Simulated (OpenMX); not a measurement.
The system is MnCo.

```
Co Mn
1.0
     2.85360    0.00000    0.00000
     0.00000    2.85360    0.00000
     0.00000    0.00000    2.85360
Co Mn
1 1
Direct
  0.50000 0.50000 0.50000
  0.00000 0.00000 0.00000
```

The cell comes from a database or a generator and needn't be the stable form of this composition.

Alike in all runs: program OpenMX 3.8.5; functional PBE; potentials or basis OpenMX 2013 PBE set, Co6.0H-s3p2d2, Mn6.0-s3p2d2, grid cutoff 500 Ry; k mesh 7 × 7 × 7; occupations fermi-dirac, width 0.05 eV.

Starts and where they ended:

```csv
start,free energy over the lowest (meV/atom),net moment (μB),site or absolute moments (μB),gap
"collinear spin, random start of up to 1.91 μB",459.8,0.24,Co -1.27; Mn +1.51,none (metal or under the smearing width)
"collinear spin, ferromagnetic start of up to 4 μB",0.0,4.03,Co +1.08; Mn +2.95,none (metal or under the smearing width)
"collinear spin, ferrimagnetic start of up to 2 μB",459.8,-0.24,Co +1.27; Mn -1.51,none (metal or under the smearing width)
"collinear spin, zero start",497.3,0.00,-,none (metal or under the smearing width)
"collinear spin, ferromagnetic start of up to 5.5 μB",0.0,4.03,Co +1.08; Mn +2.95,none (metal or under the smearing width)
```

The spin-polarised runs without a constraint all converged, yet they end up to 497 meV/atom apart: a converged run can sit in a state that isn't the lowest. A still lower state may exist.

Caveats: the basis of atomic orbitals isn't converged, which shifts pressures, moduli and gaps.

Time and hardware: 5 timed runs behind this (PBE single point; inputs of 2 atoms) took 3.3 to 7.2 min of wall time each (median 4.7 min), on one thread of Arm Neoverse V1. Launch command: `openmx MnCo.dat -nt 1 > MnCo.std`. The hosts were shared with other jobs.
